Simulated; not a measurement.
# LiAs (singlet): one geometry, many settings, part 2 of 2

Gaussian basis; the settings change from run to run.

### 6 CCSD/cc-pVDZ

in.yaml reads:

```yaml
crystal:
  periodic: [false, false, false]
  atoms:
    - {symbol: As, position_ang: [0.000000, 0.000000, 0.000000]}
    - {symbol: Li, position_ang: [0.000000, 0.000000, 2.395300]}
basis:
  gaussian: {orbitals: cc-pVDZ, point_charges: [{charge: -1.00, position_ang: [4.767, 0.862, -0.059]}]}
magnetization: {spin_polarized: true, initial_magnetization: 0}
hamiltonian: {xc: {name: B3LYP}}
correlation: {method: ccsd, electrons: all}
scf: {lower_state_search: off}
output: {forces: true}
```

The run is started by

```console
> dft run in.yaml --threads 1 --pin off --events-out ev --progress --plain --max-ram 2393MiB
```

Log:

```text
Functional definition: B3LYP
  name "B3LYP"
  cite "Stephens, Devlin, Chabalowski & Frisch, J. Phys. Chem. 98, 11623 (1994) doi:10.1021/j100096a001"
  cite "Becke, Phys. Rev. A 38, 3098 (1988) doi:10.1103/PhysRevA.38.3098"
  cite "Lee, Yang & Parr, Phys. Rev. B 37, 785 (1988) doi:10.1103/PhysRevB.37.785"
  cite "Vosko, Wilk & Nusair, Can. J. Phys. 58, 1200 (1980) doi:10.1139/p80-159"
  parameter a0 = 0.2
  parameter ax = 0.72
  parameter ac = 0.81
  exchange = (1 - a0 - ax)*slater_x + ax*b88_x + a0*exact_x
  correlation = (1 - ac)*vwn_rpa_c + ac*lyp_c
these checks for a lower state are left out or cut short: starts, cluster_reference, orbital_swaps, neighbouring_geometries, increment
459 factors; integrals over basis functions are off by at most 5.0e-4 eV
mean field evaluation 1: about -61043.5555 eV, gradient 7.8e0 eV
mean field evaluation 2: about -61043.5635 eV, gradient 7.8e0 eV
mean field evaluation 4: about -61044.2821 eV, gradient 1.2e0 eV
mean field evaluation 8: about -61044.2975 eV, gradient 2.6e-2 eV
mean field evaluation 16: about -61044.2975 eV, gradient 1.4e-4 eV
mean field evaluation 32: about -61045.0481 eV, gradient 2.3e-5 eV
mean field -61045.04814855 eV, -2243.3641416396 hartree, gradient 2.6e-6 eV, S^2 0.997655; 2 other end points of the search recorded, 0 dependent functions left out
reference -60996.72829570 eV, -2241.5884197998 hartree; 18, 18 occupied and 23, 23 virtual orbitals, 459 factors
second order -2.88675986 eV of doubles, -0.25429374 eV of singles
cycle   1  -3.27888619 eV  change   -1.4e-1 eV  update   5.9e-2
cycle   2  -3.39289141 eV  change   -1.1e-1 eV  update   2.9e-2
cycle   3  -3.44228235 eV  change   -4.9e-2 eV  update   2.1e-2
cycle   4  -3.46174008 eV  change   -1.9e-2 eV  update   1.7e-2
cycle   5  -3.49425833 eV  change   -3.3e-2 eV  update   1.3e-2
cycle   6  -3.51227504 eV  change   -1.8e-2 eV  update   6.9e-3
cycle   7  -3.51511500 eV  change   -2.8e-3 eV  update   3.4e-3
cycle   8  -3.51815752 eV  change   -3.0e-3 eV  update   2.3e-3
cycle   9  -3.51866100 eV  change   -5.0e-4 eV  update   1.5e-3
cycle  10  -3.51854527 eV  change    1.2e-4 eV  update   9.4e-4
cycle  11  -3.51902946 eV  change   -4.8e-4 eV  update   6.1e-4
cycle  12  -3.51890057 eV  change    1.3e-4 eV  update   3.7e-4
cycle  13  -3.51909756 eV  change   -2.0e-4 eV  update   2.2e-4
cycle  14  -3.51897823 eV  change    1.2e-4 eV  update   1.3e-4
cycle  15  -3.51896560 eV  change    1.3e-5 eV  update   6.5e-5
cycle  16  -3.51895739 eV  change    8.2e-6 eV  update   3.0e-5
cycle  17  -3.51894383 eV  change    1.4e-5 eV  update   1.7e-5
cycle  18  -3.51894245 eV  change    1.4e-6 eV  update   1.2e-5
cycle  19  -3.51892942 eV  change    1.3e-5 eV  update   8.6e-6
cycle  20  -3.51892190 eV  change    7.5e-6 eV  update   6.4e-6
cycle  21  -3.51892268 eV  change   -7.8e-7 eV  update   4.7e-6
cycle  22  -3.51892512 eV  change   -2.4e-6 eV  update   3.1e-6
cycle  23  -3.51892929 eV  change   -4.2e-6 eV  update   1.5e-6
cycle  24  -3.51892960 eV  change   -3.1e-7 eV  update   5.8e-7
cycle  25  -3.51892963 eV  change   -2.4e-8 eV  update   3.0e-7
cycle  26  -3.51892973 eV  change   -9.8e-8 eV  update   2.2e-7
cycle  27  -3.51892974 eV  change   -1.4e-8 eV  update   1.3e-7
cycle  28  -3.51892974 eV  change   -4.9e-9 eV  update   7.7e-8
cycle  29  -3.51892979 eV  change   -4.4e-8 eV  update   5.5e-8
cycle  30  -3.51892977 eV  change    2.2e-8 eV  update   5.9e-8
cycle  31  -3.51892975 eV  change    1.5e-8 eV  update   4.4e-8
cycle  32  -3.51892974 eV  change    6.0e-9 eV  update   3.7e-8
cycle  33  -3.51892973 eV  change    1.0e-8 eV  update   3.1e-8
cycle  34  -3.51892973 eV  change    3.5e-9 eV  update   2.9e-8
cycle  35  -3.51892973 eV  change   8.0e-10 eV  update   2.6e-8
cycle  36  -3.51892973 eV  change  -3.4e-10 eV  update   2.2e-8
cycle  37  -3.51892973 eV  change   8.0e-10 eV  update   2.8e-8
cycle   1  -3.51892985 eV  update   1.7e-7
cycle   2  -3.51892986 eV  change   -1.7e-8 eV  update   1.0e-7
cycle   3  -3.51892993 eV  change   -6.2e-8 eV  update   7.1e-8
cycle   4  -3.51892997 eV  change   -4.4e-8 eV  update   4.8e-8
cycle   5  -3.51893002 eV  change   -5.1e-8 eV  update   3.3e-8
cycle   6  -3.51893007 eV  change   -5.2e-8 eV  update   2.2e-8
cycle   7  -3.51893010 eV  change   -2.6e-8 eV  update   1.2e-8
cycle   8  -3.51893011 eV  change   -1.0e-8 eV  update   6.9e-9
cycle   9  -3.51893011 eV  change   -4.3e-9 eV  update   4.7e-9
the calculation of the forces begins
Total energy: -61000.24722582 eV, -2241.7177380962 hartree
Atom 0 at     0.000000     0.000000     0.000000 Å, force    -0.231391    -0.041842    -0.280574 eV/Å
Atom 1 at     0.000000     0.000000     2.395300 Å, force     0.196527     0.035537     0.182255 eV/Å
Dipole moment:     0.249240     0.045069     1.178715 e Å
Checks for a lower state left out: starts, cluster_reference, orbital_swaps, neighbouring_geometries, increment
```

Run time: 40 s. Hardware: 1 thread of Arm Neoverse V1, shared host; peak memory 0.25 GiB.

From the report: ⟨S²⟩ of the determinant 0.998 (pure singlet: 0.00); correlation -3.5189 eV; T1 0.010; largest double amplitude 0.13. The determinant of CCSD (⟨S²⟩ 1.00) is far from a pure spin state, so its energy mixes those of several spin states; that is harmless only where they are near-degenerate. The orbitals are Kohn-Sham ones, so correlation energy and T1 don't compare with those on Hartree-Fock orbitals.

### 7 The runs in one table

Where basis and cores are those of an earlier FCI/cc-pVDZ run (-60999.1589 eV), and the records show the same count of frozen orbitals and kind of state, the miss against it is given; a blank cell means that this couldn't be shown. † marks a result that the program doubts.

```
                                                  level         correlated  functions  energy (eV)  from FCI (meV)   time
                                    CASSCF(2,3)/cc-pVDZ                            41  -60996.4699          2688.9  4.4 s
                CCSDT(Q)/cc-pVDZ (on r2SCAN orbitals) †  outside noble gas         41  -60998.9894           169.5   30 s
                                  MRCISD+Q(2,7)/cc-pVDZ  outside noble gas         41  -60999.1742           -15.3   14 s
                  BCCD(T)/cc-pVDZ (on B3LYP orbitals) †                all         41  -61000.5414                   18 s
CCSD/cc-pVDZ (beside a point charge, on B3LYP orbitals)                all         41  -61000.2472                   40 s
```

### 8 Results

This closing draws on all 2 parts.

| quantity | value |
| --- | --- |
| runs | 5 |
| quickest | CASSCF(2,3)/cc-pVDZ, 4.4 s |
| slowest | CCSD/cc-pVDZ (beside a point charge, on B3LYP orbitals), 40 s |

What this shows: Total energies in different bases, with other cores or another treatment of relativity can't be set against each other. «valence» and «outside noble gas» are the program's key words; the logs give how many orbitals each freezes, and for Ga to Kr the 3d shell needn't follow the word's plain sense. CCSD/cc-pVDZ (beside a point charge, on B3LYP orbitals) took 9 times as long as CASSCF(2,3)/cc-pVDZ; the jobs differ in more than the method. Among the correlated runs with a miss given, it spans -15 to +170 meV. Hartree-Fock, CASSCF and CASCI lack dynamic correlation by design. Cores frozen from Kohn-Sham orbitals shift the total energy.
